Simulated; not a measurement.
# WHCl2 (doublet): PBE, r2SCAN, PBE0, B3LYP, wB97M-V, B2PLYP, RPA-PBE over vertical spin and charge gaps, def2-SVP

Aim: run WHCl2 (doublet) with these functionals over vertical spin and charge gaps, and hold them against the top wave-function level at the same points.

Computed with an electronic-structure code, Gaussian basis. Level: def2-SVP, all electrons in the functionals, frozen cores in the correlation of double hybrids and RPA.

To be run: PBE, r2SCAN, PBE0, B3LYP, wB97M-V, B2PLYP, RPA-PBE, at charge 0, doublet; charge 0, quartet; charge 1, singlet; charge 1, triplet.

5 further runs of the same task are left out: 5 set aside as unsound or not needed.

**1. What is computed**

The geometry is a PBE0/def2-TZVP stationary point (not a proven minimum). No spin-orbit coupling is included. Elements past krypton take def2 core potentials.

4 atoms, charge 0, spin multiplicity 2.

Atoms are counted from 1 here; the program's logs count them from 0.

Bond lengths: W1–Cl2 2.234 Å, W1–Cl3 2.234 Å, W1–H4 1.699 Å. Angles: Cl2–W1–Cl3 132.8°, Cl2–W1–H4 111.7°, Cl3–W1–H4 111.7°.

No dispersion term is added; wB97M-V holds VV10 nonlocal correlation. B3LYP takes the VWN-RPA correlation.

The geometry shown and the zero of energy belong to the point charge 0, doublet. The yardstick, UCCSD(T), and other wave-function levels (R restricted, U unrestricted, valence and pair active spaces) come from earlier runs.

**2. PBE, charge 0, doublet**

Input file in.yaml:

```yaml
crystal:
  periodic: [false, false, false]
  atoms:
    - {symbol: W, position_ang: [0.015777, -0.241163, 0.000000]}
    - {symbol: Cl, position_ang: [-0.033166, 0.651506, -2.047512]}
    - {symbol: Cl, position_ang: [-0.033166, 0.651506, 2.047512]}
    - {symbol: H, position_ang: [-0.544441, -1.845619, 0.000000]}
basis:
  gaussian: {orbitals: def2-SVP}
magnetization: {spin_polarized: true, initial_magnetization: 1}
hamiltonian: {xc: {name: PBE}}
output: {orbitals: {seedname: orbitals}}
```

Run with:

```
> dft run in.yaml --threads 1 --pin off --events-out ev --progress --plain --max-ram 4096MiB --backend cpu
```

The log of the run, shortened:

```text
Functional definition: PBE
  name "PBE"
  cite "Perdew, Burke & Ernzerhof, Phys. Rev. Lett. 77, 3865 (1996) doi:10.1103/PhysRevLett.77.3865"
  parent pbe
[...]
755 factors; their error is unknown
[...]
mean field -26870.40285996 eV, -987.4690916903 hartree, gradient 1.0e-5 eV, S^2 1.525648; 14 other end points of the search recorded, 0 dependent functions left out
reference -26870.40290996 eV, -987.4690935278 hartree; 25, 24 occupied and 48, 49 virtual orbitals, 755 factors
Total energy: -26870.40290996 eV, -987.4690935278 hartree
```

It took 29 s on 1 thread of AMD EPYC 7R13, shared host.

From the report: ⟨S²⟩ of the determinant 1.526 (pure doublet: 0.75). The determinant is far from a pure spin state, so its energy mixes those of several spin states (harmless only where they are near-degenerate, as at dissociation).

**3. PBE, charge 0, quartet**

Changes to in.yaml since step 2:

```diff
@@ -9,3 +9,3 @@
   gaussian: {orbitals: def2-SVP}
-magnetization: {spin_polarized: true, initial_magnetization: 1}
+magnetization: {spin_polarized: true, initial_magnetization: 3}
 hamiltonian: {xc: {name: PBE}}
```

Launched as before.

The log of the run, shortened:

```text
Functional definition: PBE
  name "PBE"
  cite "Perdew, Burke & Ernzerhof, Phys. Rev. Lett. 77, 3865 (1996) doi:10.1103/PhysRevLett.77.3865"
  parent pbe
[...]
755 factors; their error is unknown
[...]
mean field -26870.85096608 eV, -987.4855592865 hartree, gradient 1.1e-5 eV, S^2 3.764003; 6 other end points of the search recorded, 0 dependent functions left out
reference -26870.85101678 eV, -987.4855611497 hartree; 26, 23 occupied and 47, 50 virtual orbitals, 755 factors
Total energy: -26870.85101678 eV, -987.4855611497 hartree
```

Run time: 8.5 s. Hardware: 1 thread of AMD EPYC 7R13, shared host.

From the report: ⟨S²⟩ of the determinant 3.764 (pure quartet: 3.75).

From charge 0, doublet: -0.448 eV.

**4. PBE, charge 1, singlet**

Changes to in.yaml since step 3:

```diff
@@ -9,3 +9,4 @@
   gaussian: {orbitals: def2-SVP}
-magnetization: {spin_polarized: true, initial_magnetization: 3}
+total_charge: 1
+magnetization: {spin_polarized: true, initial_magnetization: 0}
 hamiltonian: {xc: {name: PBE}}
```

The command is unchanged.

The log of the run, shortened:

```text
Functional definition: PBE
  name "PBE"
  cite "Perdew, Burke & Ernzerhof, Phys. Rev. Lett. 77, 3865 (1996) doi:10.1103/PhysRevLett.77.3865"
  parent pbe
[...]
755 factors; their error is unknown
[...]
mean field -26862.46927661 eV, -987.1775378799 hartree, gradient 7.4e-6 eV, S^2 0.985814; 13 other end points of the search recorded, 0 dependent functions left out
reference -26862.46932533 eV, -987.1775396702 hartree; 24, 24 occupied and 49, 49 virtual orbitals, 755 factors
Total energy: -26862.46932533 eV, -987.1775396702 hartree
```

Wall time 21 s (1 thread of AMD EPYC 7R13, shared host).

From the report: ⟨S²⟩ of the determinant 0.986 (pure singlet: 0.00). The determinant is far from a pure spin state, so its energy mixes those of several spin states (harmless only where they are near-degenerate, as at dissociation).

From charge 0, doublet: +7.934 eV.

**5. PBE, charge 1, triplet**

Changes to in.yaml since step 4:

```diff
@@ -10,3 +10,3 @@
 total_charge: 1
-magnetization: {spin_polarized: true, initial_magnetization: 0}
+magnetization: {spin_polarized: true, initial_magnetization: 2}
 hamiltonian: {xc: {name: PBE}}
```

The command is unchanged.

The log of the run, shortened:

```text
Functional definition: PBE
  name "PBE"
  cite "Perdew, Burke & Ernzerhof, Phys. Rev. Lett. 77, 3865 (1996) doi:10.1103/PhysRevLett.77.3865"
  parent pbe
[...]
755 factors; their error is unknown
[...]
mean field -26862.83808015 eV, -987.1910911601 hartree, gradient 2.4e-5 eV, S^2 2.022719; 7 other end points of the search recorded, 0 dependent functions left out
reference -26862.83812913 eV, -987.1910929597 hartree; 25, 23 occupied and 48, 50 virtual orbitals, 755 factors
Total energy: -26862.83812913 eV, -987.1910929597 hartree
```

It took 9.5 s on 1 thread of AMD EPYC 7R13, shared host.

From the report: ⟨S²⟩ of the determinant 2.023 (pure triplet: 2.00).

From charge 0, doublet: +7.565 eV.

**6. r2SCAN, charge 0, doublet**

Changes to in.yaml since step 5:

```diff
@@ -9,5 +9,3 @@
   gaussian: {orbitals: def2-SVP}
-total_charge: 1
-magnetization: {spin_polarized: true, initial_magnetization: 2}
-hamiltonian: {xc: {name: PBE}}
-output: {orbitals: {seedname: orbitals}}
+magnetization: {spin_polarized: true, initial_magnetization: 1}
+hamiltonian: {xc: {name: r2SCAN}}
```

Launched as before.

The log of the run, shortened:

```text
Functional definition: r2SCAN
  name "r2SCAN"
  cite "Furness, Kaplan, Ning, Perdew & Sun, J. Phys. Chem. Lett. 11, 8208 (2020) doi:10.1021/acs.jpclett.0c02405"
  cite "Furness, Kaplan, Ning, Perdew & Sun, J. Phys. Chem. Lett. 11, 9248 (2020) doi:10.1021/acs.jpclett.0c03077"
  parent r2scan
[...]
755 factors; their error is unknown
[...]
mean field -26879.22874813 eV, -987.7934370983 hartree, gradient 1.4e-5 eV, S^2 1.610668; 5 other end points of the search recorded, 0 dependent functions left out
reference -26879.22877220 eV, -987.7934379828 hartree; 25, 24 occupied and 48, 49 virtual orbitals, 755 factors
Total energy: -26879.22877220 eV, -987.7934379828 hartree
```

Run time: 75 s. Hardware: 1 thread of AMD EPYC 7R13, shared host; peak memory 0.26 GiB.

From the report: ⟨S²⟩ of the determinant 1.611 (pure doublet: 0.75). The determinant is far from a pure spin state, so its energy mixes those of several spin states (harmless only where they are near-degenerate, as at dissociation).

**7. r2SCAN, charge 0, quartet**

Changes to in.yaml since step 6:

```diff
@@ -9,3 +9,4 @@
   gaussian: {orbitals: def2-SVP}
-magnetization: {spin_polarized: true, initial_magnetization: 1}
+magnetization: {spin_polarized: true, initial_magnetization: 3}
 hamiltonian: {xc: {name: r2SCAN}}
+output: {forces: true}
```

The command is unchanged.

The log of the run:

```text
Functional definition: r2SCAN
  name "r2SCAN"
  cite "Furness, Kaplan, Ning, Perdew & Sun, J. Phys. Chem. Lett. 11, 8208 (2020) doi:10.1021/acs.jpclett.0c02405"
  cite "Furness, Kaplan, Ning, Perdew & Sun, J. Phys. Chem. Lett. 11, 9248 (2020) doi:10.1021/acs.jpclett.0c03077"
  parent r2scan
  parameter k0 = 0.174
  parameter k1 = 0.065
  parameter a1 = 4.9479
  exchange = r2scan_x(k0 = k0, k1 = k1, a1 = a1)
  correlation = r2scan_c
755 factors; their error is unknown
mean field evaluation 1: about -26878.7358 eV, gradient 1.1e1 eV
mean field evaluation 2: about -26878.4802 eV, gradient 1.5e1 eV
mean field evaluation 4: about -26879.7689 eV, gradient 1.9e0 eV
mean field evaluation 8: about -26879.7915 eV, gradient 1.0e-1 eV
mean field evaluation 16: about -26879.7409 eV, gradient 5.9e-4 eV
mean field evaluation 32: about -26879.7477 eV, gradient 1.4e-1 eV
mean field -26879.74085549 eV, -987.8122566967 hartree, gradient 6.0e-6 eV, S^2 3.771015; 3 other end points of the search recorded, 0 dependent functions left out
the calculation of the forces begins
reference -26879.74087998 eV, -987.8122575965 hartree; 26, 23 occupied and 47, 50 virtual orbitals, 755 factors
Total energy: -26879.74087998 eV, -987.8122575965 hartree
Atom 0 at     0.015777    -0.241163     0.000000 Å, force     0.018990    -0.735603    -0.000000 eV/Å
Atom 1 at    -0.033166     0.651506    -2.047512 Å, force     0.004188     0.453262    -0.847953 eV/Å
Atom 2 at    -0.033166     0.651506     2.047512 Å, force     0.004188     0.453262     0.847953 eV/Å
Atom 3 at    -0.544441    -1.845619     0.000000 Å, force    -0.027367    -0.170920    -0.000000 eV/Å
Dipole moment:     0.113891    -0.044390    -0.000000 e Å
```

Run time: 16 s. Hardware: 1 thread of AMD EPYC 7R13, shared host.

From the report: ⟨S²⟩ of the determinant 3.771 (pure quartet: 3.75).

From charge 0, doublet: -0.512 eV.

**8. r2SCAN, charge 1, singlet**

Changes to in.yaml since step 7:

```diff
@@ -9,4 +9,4 @@
   gaussian: {orbitals: def2-SVP}
-magnetization: {spin_polarized: true, initial_magnetization: 3}
+total_charge: 1
+magnetization: {spin_polarized: true, initial_magnetization: 0}
 hamiltonian: {xc: {name: r2SCAN}}
-output: {forces: true}
```

Launched as before.

The log of the run, shortened:

```text
Functional definition: r2SCAN
  name "r2SCAN"
  cite "Furness, Kaplan, Ning, Perdew & Sun, J. Phys. Chem. Lett. 11, 8208 (2020) doi:10.1021/acs.jpclett.0c02405"
  cite "Furness, Kaplan, Ning, Perdew & Sun, J. Phys. Chem. Lett. 11, 9248 (2020) doi:10.1021/acs.jpclett.0c03077"
  parent r2scan
[...]
755 factors; their error is unknown
[...]
mean field -26871.08420924 eV, -987.4941308146 hartree, gradient 4.5e-6 eV, S^2 0.994078; 11 other end points of the search recorded, 0 dependent functions left out
reference -26871.08423045 eV, -987.4941315940 hartree; 24, 24 occupied and 49, 49 virtual orbitals, 755 factors
Total energy: -26871.08423045 eV, -987.4941315940 hartree
```

Wall time 47 s (1 thread of AMD EPYC 7R13, shared host); peak memory 0.26 GiB.

From the report: ⟨S²⟩ of the determinant 0.994 (pure singlet: 0.00). The determinant is far from a pure spin state, so its energy mixes those of several spin states (harmless only where they are near-degenerate, as at dissociation).

From charge 0, doublet: +8.145 eV.

**9. r2SCAN, charge 1, triplet**

Changes to in.yaml since step 8:

```diff
@@ -10,3 +10,3 @@
 total_charge: 1
-magnetization: {spin_polarized: true, initial_magnetization: 0}
+magnetization: {spin_polarized: true, initial_magnetization: 2}
 hamiltonian: {xc: {name: r2SCAN}}
```

The command is unchanged.

The log of the run, shortened:

```text
Functional definition: r2SCAN
  name "r2SCAN"
  cite "Furness, Kaplan, Ning, Perdew & Sun, J. Phys. Chem. Lett. 11, 8208 (2020) doi:10.1021/acs.jpclett.0c02405"
  cite "Furness, Kaplan, Ning, Perdew & Sun, J. Phys. Chem. Lett. 11, 9248 (2020) doi:10.1021/acs.jpclett.0c03077"
  parent r2scan
[...]
755 factors; their error is unknown
[...]
mean field -26871.43975950 eV, -987.5071970457 hartree, gradient 1.7e-5 eV, S^2 2.030916; 7 other end points of the search recorded, 0 dependent functions left out
reference -26871.43978109 eV, -987.5071978390 hartree; 25, 23 occupied and 48, 50 virtual orbitals, 755 factors
Total energy: -26871.43978109 eV, -987.5071978390 hartree
```

It took 21 s on 1 thread of AMD EPYC 7R13, shared host; peak memory 0.25 GiB.

From the report: ⟨S²⟩ of the determinant 2.031 (pure triplet: 2.00).

From charge 0, doublet: +7.789 eV.

**10. PBE0, charge 0, doublet**

Changes to in.yaml since step 9:

```diff
@@ -9,4 +9,4 @@
   gaussian: {orbitals: def2-SVP}
-total_charge: 1
-magnetization: {spin_polarized: true, initial_magnetization: 2}
-hamiltonian: {xc: {name: r2SCAN}}
+magnetization: {spin_polarized: true, initial_magnetization: 1}
+hamiltonian: {xc: {name: PBE0}}
+output: {orbitals: {seedname: orbitals}}
```

Launched as before.

The log of the run, shortened:

```text
Functional definition: PBE0
  name "PBE0"
  cite "Adamo & Barone, J. Chem. Phys. 110, 6158 (1999) doi:10.1063/1.478522"
  cite "Perdew, Burke & Ernzerhof, Phys. Rev. Lett. 77, 3865 (1996) doi:10.1103/PhysRevLett.77.3865"
  parent pbe
[...]
688 factors; integrals over basis functions are off by at most 8.5e-4 eV
[...]
mean field -26871.09513730 eV, -987.4945324131 hartree, gradient 9.6e-6 eV, S^2 1.600238; 11 other end points of the search recorded, 0 dependent functions left out
reference -26871.09517499 eV, -987.4945337985 hartree; 25, 24 occupied and 48, 49 virtual orbitals, 688 factors
Total energy: -26871.09517499 eV, -987.4945337985 hartree
```

Run time: 30 s. Hardware: 1 thread of AMD EPYC 7R13, shared host.

From the report: ⟨S²⟩ of the determinant 1.600 (pure doublet: 0.75). The determinant is far from a pure spin state, so its energy mixes those of several spin states (harmless only where they are near-degenerate, as at dissociation).

**11. PBE0, charge 0, quartet**

Changes to in.yaml since step 10:

```diff
@@ -9,4 +9,4 @@
   gaussian: {orbitals: def2-SVP}
-magnetization: {spin_polarized: true, initial_magnetization: 1}
+magnetization: {spin_polarized: true, initial_magnetization: 3}
 hamiltonian: {xc: {name: PBE0}}
-output: {orbitals: {seedname: orbitals}}
+output: {forces: true, orbitals: {seedname: orbitals}}
```

Same command.

The log of the run:

```text
Functional definition: PBE0
  name "PBE0"
  cite "Adamo & Barone, J. Chem. Phys. 110, 6158 (1999) doi:10.1063/1.478522"
  cite "Perdew, Burke & Ernzerhof, Phys. Rev. Lett. 77, 3865 (1996) doi:10.1103/PhysRevLett.77.3865"
  parent pbe
  parameter a = 0.25
  parameter kappa = 0.804
  parameter beta = 0.06672455060314922
  exchange = (1 - a)*pbe_x(kappa = kappa, mu = beta*pi^2/3) + a*exact_x
  correlation = pbe_c(beta = beta)
688 factors; integrals over basis functions are off by at most 8.5e-4 eV
mean field evaluation 1: about -26870.8656 eV, gradient 8.7e0 eV
mean field evaluation 2: about -26871.3194 eV, gradient 6.0e0 eV
mean field evaluation 4: about -26871.5318 eV, gradient 8.1e-1 eV
mean field evaluation 8: about -26871.6554 eV, gradient 2.8e-1 eV
mean field evaluation 16: about -26871.6624 eV, gradient 5.6e-3 eV
mean field evaluation 32: about -26870.7746 eV, gradient 4.2e0 eV
mean field -26871.66236195 eV, -987.5153775348 hartree, gradient 3.4e-5 eV, S^2 3.767023; 3 other end points of the search recorded, 0 dependent functions left out
the calculation of the forces begins
reference -26871.66239990 eV, -987.5153789295 hartree; 26, 23 occupied and 47, 50 virtual orbitals, 688 factors
Total energy: -26871.66239990 eV, -987.5153789295 hartree
Atom 0 at     0.015777    -0.241163     0.000000 Å, force    -0.023969    -0.650872    -0.000000 eV/Å
Atom 1 at    -0.033166     0.651506    -2.047512 Å, force     0.014721     0.390886    -0.737243 eV/Å
Atom 2 at    -0.033166     0.651506     2.047512 Å, force     0.014721     0.390886     0.737243 eV/Å
Atom 3 at    -0.544441    -1.845619     0.000000 Å, force    -0.005473    -0.130900    -0.000000 eV/Å
Dipole moment:     0.118936    -0.054339    -0.000000 e Å
```

It took 6.5 s on 1 thread of AMD EPYC 7R13, shared host.

From the report: ⟨S²⟩ of the determinant 3.767 (pure quartet: 3.75).

From charge 0, doublet: -0.567 eV.

[end of part 1 of 3]
